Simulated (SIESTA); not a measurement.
# NbAu2 under changes of volume

One of the cells (17.021 Å³/atom); the others are scaled copies at fixed shape and fractional positions:

```
CELL_PARAMETERS angstrom
4.64053 0.00000 0.00000
-2.32027 4.01882 0.00000
0.00000 0.00000 2.73801
ATOMIC_POSITIONS crystal
Au 0.66667 0.33333 0.50000
Au 0.33333 0.66667 0.50000
Nb 0.00000 0.00000 0.00000
```

```yaml
Program: SIESTA 5.4.2
Functional: PBEsol
Potentials_or_basis: PseudoDojo 0.4 standard (PBEsol files)
Basis: DZP (energy shift 0.003 Ry; two zetas on semicore shells)
Grid_cutoff: 800 Ry
Energy_shift: 0.003 Ry
k_mesh: 7 × 7 × 10
Occupations: fermi-dirac, width 0.05 eV
Spin: no spin polarisation
```

| volume (Å³/atom) | energy over the lowest point (meV/atom) | pressure (GPa) |
| --- | --- | --- |
| 15.686 | 62.96 | 19.1 |
| 16.020 | 30.09 | 12.7 |
| 16.353 | 9.67 | 7.2 |
| 17.021 | 0.00 | -2.1 |
| 17.355 | ? | ? |
| 17.688 | 24.49 | -9.2 |

Q: What does the run at 17.355 Å³/atom give?

A: Energy over the lowest point 8.59 meV/atom; pressure -6.0 GPa.

Worked out: A Birch-Murnaghan fit of order 3 (a polynomial in V^(-2/3)) to the other rows has its minimum at 16.85 Å³/atom with B0 = V·E''(V) = 219 GPa and B' = 5.2 at fixed shape and positions, which overstates the stiffness. It gives 8.52 meV/atom at 17.355 Å³/atom, against the run's 8.59, and -dE/dV = -6.0 GPa, against -6.0.

Energies are extrapolated to zero smearing.

Caveats: short orbitals over semicore shells can move pressures by several GPa; the basis of atomic orbitals isn't converged, which shifts pressures, moduli and gaps.

Time and hardware: 6 timed runs behind this (PBEsol single point; inputs of 3 atoms) took 73 to 90 s of wall time each (median 84 s), on one thread of Arm Neoverse V2. Launch command of the longest: `siesta < NbAu2.fdf > NbAu2.out 2>&1`. The hosts were shared with other jobs, which can slow a run.
